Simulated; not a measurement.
# MnAlGe: properties at the relaxed cell, part 2 of 2

This session takes MnAlGe and sets out to compare with the cell as listed.

DFT PBEsol, scalar-relativistic, plane waves, PAW.

### Step 3. The listed cell with its atoms relaxed

input.yaml

```yaml
crystal:
  lattice:
    - [3.914, 0.0, 0.0]
    - [0.0, 3.914, 0.0]
    - [0.0, 0.0, 5.933]
  atoms:
    - { symbol: Mn, position: [0.0, 0.0, 0.0], spin: 1.92 }
    - { symbol: Mn, position: [0.5, 0.5, 0.0], spin: 1.92 }
    - { symbol: Al, position: [0.5, 0.0, 0.727] }
    - { symbol: Al, position: [0.0, 0.5, 0.273] }
    - { symbol: Ge, position: [0.5, 0.0, 0.28] }
    - { symbol: Ge, position: [0.0, 0.5, 0.72] }
basis:
  ecutwfc: 420
kpoints:
  mp_grid: { grid: [10, 10, 6] }
hamiltonian:
  xc: pbesol
scf:
  occupations: { method: gaussian, width: 0.1 }
output:
  forces: true
  stress: true
  eigenvalues: true
  populations: true
  write_density: true
  write_potential: true
  elf: true
  volumetric_format: npy
magnetization:
  spin_polarized: true
relax:
  adjacent_minimum: "off"
  f_tol: 0.01
  max_steps: 40
```

Launch:

```console
dft run input.yaml --threads 1 --pin off --max-ram 2560MiB --backend cpu --events-out ev --progress --plain --runs-dir out
```

Output:

```text
Warning: output.stress: scf.convergence.dr2_threshold = 1e-7 eV (the SCF's general default) is looser than the 6e-10 eV advised for a printed stress (1e-10 eV for each atom of the cell: 6). What an SCF threshold leaves in a stress goes as its square root, and in the free energy as the threshold itself, and one threshold admits the most on a small cell: of the crystals measured, under no hybrid functional and no lock of the moments, on runs that ended without the residual-converged pass, on stresses that held no estimate of that error, the worst erred by over 100 MPa in a component at 1e-7 eV an atom and by under 5 at 1e-10. Every solve of this run answers to scf.convergence.dr2_threshold, and the tensor of one is reported: a single SCF on the reported geometry and on this run's grids (its basis.xc_grid and basis.ecutrho_ratio typed), with scf.convergence.dr2_threshold at 6e-10 eV or tighter, prints it and tightens no other solve. Else set scf.convergence.dr2_threshold to 6e-10 eV or tighter. The threshold is an SCF's pass mark: one that does not reach it within its budget of iterations ends unconverged, or closes short of it on a stop that the run arms, and scf.convergence.dr2_threshold's page says what that costs each kind of run
Warning: RAYON_NUM_THREADS=1 ignored (pool sized by the plan → 1); use --threads N
Engine: dft, aarch64-unknown-linux-gnu
Pseudopotentials: kind: paw
Pseudopotential: Mn, paw, valence charge 15, recommended cutoff 420 eV (normal), Mn.paw
Pseudopotential: Al, paw, valence charge 3, recommended cutoff 420 eV (normal), Al.paw
Pseudopotential: Ge, paw, valence charge 14, recommended cutoff 420 eV (normal), Ge.paw
Functional definition: PBEsol
  exchange = pbesol_x
  correlation = pbesol_c
Crystal: 6 atoms, lattice volume = 90.890 Å³
Basis set: ecut = 420 eV, 1787 PW (Γ), exchange–correlation on 54×54×80 points (8 copies of the dense FFT grid, shifted against one another)
Bands: 41, of which v1, the nominal top of the filled ones, is band 32 counted from 1 (31 counted from 0)
Symmetry: 16 space group operations
Space group: P4/nmm (ITA 129), of the structure as read, at distance tolerance 4.5e-5 Å
Magnetic group: BNS 129.411 (UNI 1071), of the structure as read, at distance tolerance 4.5e-5 Å
k-points: 84 of 600
Non-local potential: Mn, projectors of the file, l = 0: 3, l = 1: 2, l = 2: 3, l = 3: 1
Non-local potential: Al, projectors of the file, l = 0: 2, l = 1: 2, l = 2: 1
Non-local potential: Ge, projectors of the file, l = 0: 2, l = 1: 2, l = 2: 3, l = 3: 1
PAW form: soft (Blöchl's): semilocal exchange-correlation on the pseudo side does not see the compensation charge
PAW frozen core: Mn, regenerated for the run's functional, and the local potential with it (the file was generated under x = pbe(κ = 0.804, μ = 0.2195149727645171), c = pbe(β = 0.06672455060314922))
PAW frozen core: Al, regenerated for the run's functional, and the local potential with it (the file was generated under x = pbe(κ = 0.804, μ = 0.2195149727645171), c = pbe(β = 0.06672455060314922))
PAW frozen core: Ge, regenerated for the run's functional, and the local potential with it (the file was generated under x = pbe(κ = 0.804, μ = 0.2195149727645171), c = pbe(β = 0.06672455060314922))
PAW one-centre angular grid: Mn, 590 points (default); XC on 64 Gauss nodes
PAW one-centre angular grid: Al, 110 points (default); XC on 64 Gauss nodes
PAW one-centre angular grid: Ge, 590 points (default); XC on 64 Gauss nodes
Initial density: superposition of atomic densities (chi_scale 0.1, normalization cell)
Starting moments: Σ|m| = 3.84 μB on 2 of 6 sites
Initial wavefunctions: pseudopotential atomic-orbital guess
Functional: x = pbesol(κ = 0.804, μ = 0.12345679012345678), c = pbesol(β = 0.046)
SCF iter   1: F=—  HF=-17294.040518 eV  |F-HF|=—  |Δ(HF+E_count)|=         —  Δρ=3.16e-2 (↑3.16e-2 ↓2.91e-2)  dr2=3.40e0  dr2_m=1.35e-1  M=3.359 μB ∫|m|=3.871 μB  β_m=0.30  ethr=3.10e-3  ⟨swp⟩=6.5  Hψ=26297  notcnv=0  defer=4
Mixer restart at iter 1: flushing history
preconditioner: auto → Kerker (q_TF=auto, 2.573 Å⁻¹)  [metal: Δε(μ)=0.011 eV  Ē_g=14.893 eV  σ=0.100 eV  W_gap=0.06  n_scr=28 (ndim 8)  ℏωp=27.0 eV  f_vac=0.000  D(μ)=3.55/eV (n_scr^D=28)]
spin=Collinear: Kerker preconditioning applied to the charge; magnetization (m = ρ↑ − ρ↓) channel mixes plain (no charge-response kernel on spin).
SCF iter   2: F=—  HF=-17293.332933 eV  |F-HF|=—  |Δ(HF+E_count)|=   7.08e-1  Δρ=1.86e-2 (↑1.86e-2 ↓1.77e-2)  dr2=2.98e0  dr2_m=7.55e-2  M=3.331 μB ∫|m|=3.898 μB  β_m=0.41  ethr=3.10e-3  ⟨swp⟩=2.0  Hψ=10237  notcnv=0  defer=486
SCF iter   3: F=—  HF=-17294.144076 eV  |F-HF|=—  |Δ(HF+E_count)|=   8.11e-1  Δρ=1.59e-2 (↑1.57e-2 ↓1.59e-2)  dr2=3.01e0  dr2_m=3.29e-2  M=3.290 μB ∫|m|=3.865 μB  β_m=0.37  ethr=3.10e-3  ⟨swp⟩=2.0  Hψ=7830  notcnv=0  defer=492
SCF iter   4: F=—  HF=-17294.951380 eV  |F-HF|=—  |Δ(HF+E_count)|=   8.07e-1  Δρ=8.63e-3 (↑8.40e-3 ↓8.63e-3)  dr2=1.06e0  dr2_m=8.77e-3  M=3.269 μB ∫|m|=3.770 μB  β_m=0.63  ethr=3.10e-3  ⟨swp⟩=2.8  Hψ=9740  notcnv=0  defer=474
SCF iter   5: F=—  HF=-17294.487573 eV  |F-HF|=—  |Δ(HF+E_count)|=   4.64e-1  Δρ=1.03e-2 (↑8.47e-3 ↓1.03e-2)  dr2=3.16e-1  dr2_m=2.36e-3  M=3.346 μB ∫|m|=3.722 μB  β_m=0.82  ethr=1.66e-3  ⟨swp⟩=3.2  Hψ=11330  notcnv=0  defer=408
SCF iter   6: F=—  HF=-17294.753012 eV  |F-HF|=—  |Δ(HF+E_count)|=   2.65e-1  Δρ=6.31e-3 (↑3.58e-3 ↓6.31e-3)  dr2=9.81e-2  dr2_m=1.95e-3  M=3.406 μB ∫|m|=3.802 μB  β_m=0.89  ethr=4.93e-4  ⟨swp⟩=2.3  Hψ=10213  notcnv=0  defer=396
SCF iter   7: F=—  HF=-17294.778346 eV  |F-HF|=—  |Δ(HF+E_count)|=         —  Δρ=2.94e-3 (↑1.87e-3 ↓2.94e-3)  dr2=4.57e-3  dr2_m=4.47e-3  M=3.466 μB ∫|m|=3.909 μB  β_m=0.89  ethr=1.53e-4  ⟨swp⟩=2.5  Hψ=12283  notcnv=0  defer=402
Mixer restart at iter 7: flushing history
SCF iter   8: F=—  HF=-17294.779251 eV  |F-HF|=—  |Δ(HF+E_count)|=   9.05e-4  Δρ=1.60e-3 (↑1.60e-3 ↓6.62e-4)  dr2=1.11e-3  dr2_m=7.82e-4  M=3.475 μB ∫|m|=3.933 μB  β_m=0.95  ethr=7.14e-6  ⟨swp⟩=2.0  Hψ=12138  notcnv=0  defer=399
SCF iter   9: F=—  HF=-17294.779276 eV  |F-HF|=—  |Δ(HF+E_count)|=   2.48e-5  Δρ=1.01e-3 (↑1.01e-3 ↓9.13e-4)  dr2=3.17e-3  dr2_m=5.06e-6  M=3.473 μB ∫|m|=3.933 μB  β_m=0.95  ethr=1.73e-6  ⟨swp⟩=2.0  Hψ=13454  notcnv=0  defer=395
SCF iter  10: F=—  HF=-17294.778224 eV  |F-HF|=—  |Δ(HF+E_count)|=   1.05e-3  Δρ=3.39e-4 (↑3.39e-4 ↓2.76e-4)  dr2=2.43e-4  dr2_m=1.15e-6  M=3.474 μB ∫|m|=3.939 μB  β_m=0.71  ethr=1.73e-6  ⟨swp⟩=2.0  Hψ=12707  notcnv=0  defer=396
SCF iter  11: F=—  HF=-17294.778183 eV  |F-HF|=—  |Δ(HF+E_count)|=   4.10e-5  Δρ=1.43e-4 (↑5.34e-5 ↓1.43e-4)  dr2=2.80e-5  dr2_m=2.74e-6  M=3.473 μB ∫|m|=3.938 μB  β_m=0.85  ethr=3.79e-7  ⟨swp⟩=2.0  Hψ=11052  notcnv=0  defer=395
SCF iter  12: F=—  HF=-17294.778207 eV  |F-HF|=—  |Δ(HF+E_count)|=   2.41e-5  Δρ=4.75e-5 (↑4.75e-5 ↓3.68e-5)  dr2=8.88e-6  dr2_m=3.47e-8  M=3.472 μB ∫|m|=3.936 μB  β_m=0.93  ethr=4.37e-8  ⟨swp⟩=2.0  Hψ=8324  notcnv=0  defer=395
SCF iter  13: F=—  HF=-17294.778207 eV  |F-HF|=—  |Δ(HF+E_count)|=   4.59e-7  Δρ=1.39e-5 (↑1.39e-5 ↓1.20e-5)  dr2=6.82e-7  dr2_m=2.22e-9  M=3.472 μB ∫|m|=3.936 μB  β_m=0.96  ethr=1.39e-8  ⟨swp⟩=2.0  Hψ=8324  notcnv=0  defer=395
SCF iter  14: F=-17294.778206 eV  HF=-17294.778207 eV  |F-HF|=2.63e-7  |Δ(HF+E_count)|=   6.78e-8  Δρ=8.24e-6 (↑6.88e-6 ↓8.24e-6)  dr2=3.04e-7  dr2_m=6.17e-10  M=3.472 μB ∫|m|=3.936 μB  ethr=1.07e-9  ⟨swp⟩=12.6  Hψ=47777  notcnv=0
SCF 1 converged in 14 iterations: F = -17294.778206 eV  dr2 = 3.04e-7
relax step   1: F+E_penalty+E_count = -17294.77820631 eV  Δ(F+E_penalty+E_count) = +0.000e0 eV  max|allowed force component| = 7.768e-1 eV/Å  Δτ_max = 0.0000 Å  (14 SCF iters, dr2 threshold 2.50e-6 eV, accepted)
[... 15 lines left out ...]
relax step   2: F+E_penalty+E_count = -17294.85013079 eV  Δ(F+E_penalty+E_count) = -7.192e-2 eV  max|allowed force component| = 3.369e-1 eV/Å  Δτ_max = 0.0639 Å  (8 SCF iters, dr2 threshold 3.77e-5 eV, accepted)
[... 11 lines left out ...]
relax step   3: F+E_penalty+E_count = -17294.87139103 eV  Δ(F+E_penalty+E_count) = -2.126e-2 eV  max|allowed force component| = 7.340e-3 eV/Å  Δτ_max = 0.0559 Å  (8 SCF iters, dr2 threshold 7.09e-6 eV, accepted)
[... 8 lines left out ...]
relax step   4: F+E_penalty+E_count = -17294.87139143 eV  Δ(F+E_penalty+E_count) = -3.986e-7 eV  max|allowed force component| = 7.459e-3 eV/Å  Δτ_max = 0.0000 Å  (4 SCF iters, accepted)
SCF converged after 4 iterations
Magnetization: 3.7648 μB (33.8824 up, 30.1176 down)
Absolute magnetization: 4.2317 μB (∫|ρ↑−ρ↓|, with the PAW one-centre terms)
Spin contamination: 0.1268 ħ² per cell (⟨S²⟩ above its minimum at these occupations)
Per-site moments (μB) at R_I (Å): [(1.8908748366159114, 1.0486963890670218), (1.8908748366159103, 1.0486963890670218), (-0.02283298097201366, 1.060406379222319), (-0.022832980972013455, 1.0604063792223186), (-0.04849534412774397, 1.0486963890670218), (-0.04849534412774385, 1.0486963890670218)]
Free energy (F): -17294.871391 eV
Harris-Foulkes:  -17294.871391 eV  (|F-HF|=9.02e-9)
Internal energy: -17294.853363 eV  (E = F + TS)
E sigma→0 (E₀):  -17294.862377 eV
Entropy (-TS):   -0.018029 eV (-3.005 meV/atom)
Fermi energy:    12.310755 eV
--- Per-component energies (eV) ---
  E_band       = -703.119445
  E_kinetic    = 887.588462
  E_local      = -10219.731541  (includes V_loc(G=0)·N_el)
  E_nonlocal   = 1347.703999
  E_hartree    = 4499.217630
  E_xc         = -457.988082
  E_vxc        = -482.729661  (∫ρ·V_xc dr)
  E_paw        = -7411.071080  (= ΣΔE_a)
  E_vpaw       = -1234.395362  (= ΣTr[D̂ρ^β])
  E_aug_tail   = 0.000504  (compensation charges beyond the density's cutoff)
  E_ewald      = -5942.786704
  E_core_change = 2.213451  (= ΣΔE_core)
  E_smearing   = -0.018029  (= −TS)
  E_closure    = -0.000000  (closes the sum)
  Σ components = -17294.871391   (vs F -17294.871391, Δ=0.00e0)
--- Forces (eV/Å), atoms counted from 1 ---
  atom   1  Mn     0.00000000     0.00000000     0.00000000
  atom   2  Mn     0.00000000     0.00000000    -0.00000000
  atom   3  Al     0.00000000     0.00000000    -0.00745888
  atom   4  Al     0.00000000     0.00000000     0.00745888
  atom   5  Ge     0.00000000     0.00000000    -0.00617777
  atom   6  Ge     0.00000000     0.00000000     0.00617777
  max |Σ_I F_I| component: 2.08e-17 eV/Å
--- Stress (GPa, compression-positive) ---
       -6.051724       0.000000       0.000000
        0.000000      -6.051724       0.000000
        0.000000       0.000000      -6.450103
  P = ⅓ Tr σ = -6.1845 GPa (-61.845 kbar)
--- Band table (eV; the first three rows and the last of 168) ---
  k-point 0 ↑: bands = ["-67.5935", "-67.5669", "-36.5732", "-36.5732", "-36.4505", "-36.4505", "-36.4166", "-36.3869", "-12.2355", "-12.2302", "-12.2291", "-12.2253", "-12.1940", "-12.1940", "-12.1883", "-12.1883", "-12.1836", "-12.1788", "0.1706", "2.9346", "5.7599", "7.0244", "8.4811", "8.4811", "9.3716", "9.6323", "9.6323", "10.4166", "10.5292", "10.6827", "10.8942", "10.8942", "11.3987", "12.6153", "12.9135", "14.9399", "14.9399", "15.3867", "16.0439", "16.2065", "16.3059"]
[... 3 lines left out ...]
--- Relaxed structure (4 steps of the walk, 4 accepted, 0 SCFs on fresh bases) ---
  F+E_penalty+E_count = -17294.87139143 eV   max|allowed force component| = 7.459e-3 eV/Å
  atoms:
    - { symbol: Mn, position: [3.075386344512065e-35, -4.1005151260160834e-36, 3.898474017589318e-19] }
    - { symbol: Mn, position: [0.49999999999999994, 0.49999999999999994, 3.898474017589318e-19] }
    - { symbol: Al, position: [0.49999999999999994, 4.5105666386176957e-35, 0.7068027943910035] }
    - { symbol: Al, position: [-1.8452318067072378e-35, 0.49999999999999994, 0.2931972056089965] }
    - { symbol: Ge, position: [0.49999999999999994, -5.330669663820913e-35, 0.2735174191258685] }
    - { symbol: Ge, position: [-1.5376931722560326e-35, 0.49999999999999994, 0.7264825808741313] }
--- Löwdin populations: 6 sites ---
  site symbol       q [e]    m [muB]
     0     Mn     14.5446     2.0134
     1     Mn     14.5446     2.0134
     2     Al      2.9565    -0.0470
     3     Al      2.9565    -0.0470
     4     Ge     14.3098    -0.0909
     5     Ge     14.3098    -0.0909
  spilling = 0.005909 (of n_electrons = 64.000000)
```

Wall time 5.8 min (1 thread of Arm Neoverse N1, shared host); peak memory 0.7 GiB.

The steps of the relaxation:

| step | E - E(step 1) (eV/cell) | largest force component (eV/Å) |
| --- | --- | --- |
| 1 | 0.0000 | 0.7768 |
| 2 | -0.0719 | 0.3369 |
| 3 | -0.0932 | 0.0073 |
| 4 | -0.0932 | 0.0075 |

Step 1 is the start.

Site by site:

```csv
atom,moment in the atom's sphere (μB),Löwdin electrons
Mn1,1.89,14.54
Mn2,1.89,14.54
Al3,-0.02,2.96
Al4,-0.02,2.96
Ge5,-0.05,14.31
Ge6,-0.05,14.31
```

The Löwdin counts miss 0.38 of the 64 electrons, which the atomic orbitals do not span, so they are no charges.

Density in a lattice plane of the grid's cell (edges 3.91 and 5.93 Å, at 0.000 of the third edge), which holds Mn and Al and Ge.

Ten even steps from ' ' (0.04 e/Å³) to '@' (42.47 e/Å³):
```
==::..                      ..::
                                
                                
                                
                                
                                
                                
                                
                                
                                
                                
                                
              ......            
            ..++@@++..          
            ..++@@++..          
              ......            
                                
                                
==::..                      ..::
**==..                      ..==
```
Columns run along the first of these edges and rows up along the second, over one cell in 16 and 20 even steps from the bottom left corner. Atoms in the plane (fractional): Mn at (0.00, 0.00), Al at (0.50, 0.71), Ge at (0.50, 0.27).

ELF in the same plane.

Ten even steps from ' ' (0.02) to '@' (0.91):
```
%%%%++::..::----------::..::++%%
++==--..::--==++++++==--::..--==
::::..::==++++==--==++++==::..::
::::--==++++--..  ..--++++==--::
----==++++==..  ..  ..==++++==--
::----====::  ..::..  ::====----
....::----::          ::----::..
  ....::--==++======++==--::....
    ..::==**%%@@@@@@%%**==::..  
      ::==##@@@@@@@@@@##==::    
    ..::++**##########**++::..  
  ....--++++++======++++++--....
..::--======--..  ..--======--::
::--======--..      ..--======--
----======--..      ..--======--
::::--====--::..  ..::--====--::
::::..::====----::----====::..::
++==::..::--====--====--::..::==
%%%%++::..::----------::..::++%%
@@@@##--....::------::....--##@@
```
Columns run along the first of these edges and rows up along the second, over one cell in 16 and 20 even steps from the bottom left corner. Atoms in the plane (fractional): Mn at (0.00, 0.00), Al at (0.50, 0.71), Ge at (0.50, 0.27).

Both are smooth fields of the valence electrons: close to the nuclei they are not physical.

Spin density (up less down) in a lattice plane of the grid's cell (edges 3.91 and 5.93 Å, at 0.000 of the third edge), which holds Mn and Al and Ge.

Values in e/Å³, 12 rows by 8 columns:
```
 0.83  0.45  0.07  0.00 -0.02  0.00  0.07  0.45
 0.04  0.05  0.02 -0.01 -0.02 -0.01  0.02  0.05
 0.01  0.01  0.00  0.00  0.00  0.00  0.00  0.01
 0.00  0.00  0.00  0.00  0.00  0.00  0.00  0.00
 0.00  0.00  0.00  0.00  0.00  0.00  0.00  0.00
 0.00  0.00  0.00  0.00  0.00  0.00  0.00  0.00
 0.00  0.00  0.00  0.00  0.00  0.00  0.00  0.00
 0.00  0.00 -0.01  0.00  0.00  0.00 -0.01  0.00
 0.01  0.00 -0.01 -0.01  0.01 -0.01 -0.01  0.00
 0.04  0.04  0.01 -0.01 -0.01 -0.01  0.01  0.04
 0.83  0.45  0.06  0.00 -0.02  0.00  0.06  0.45
 4.00  1.31  0.11  0.00 -0.01  0.00  0.11  1.31
```
Columns run along the first of these edges and rows up along the second, over one cell in 8 and 12 even steps from the bottom left corner. Atoms in the plane (fractional): Mn at (0.00, 0.00), Al at (0.50, 0.71), Ge at (0.50, 0.27).

Maxima of ELF outside the ion cores: 0.92 on the Al–Ge line, 1.0 Å from Al.

### Step 4. Outcome

This closing draws on all 2 parts.

| quantity | value |
| --- | --- |
| listed cell | 31.3 meV/atom above the relaxed cell, -5.5 GPa, gap none (metal) |
| listed cell, atoms relaxed | 15.7 meV/atom above the relaxed cell, -6.2 GPa, gap none (metal) |

In words: Held at the listed cell, the crystal is under -6.2 GPa and lies 15.7 meV/atom higher.
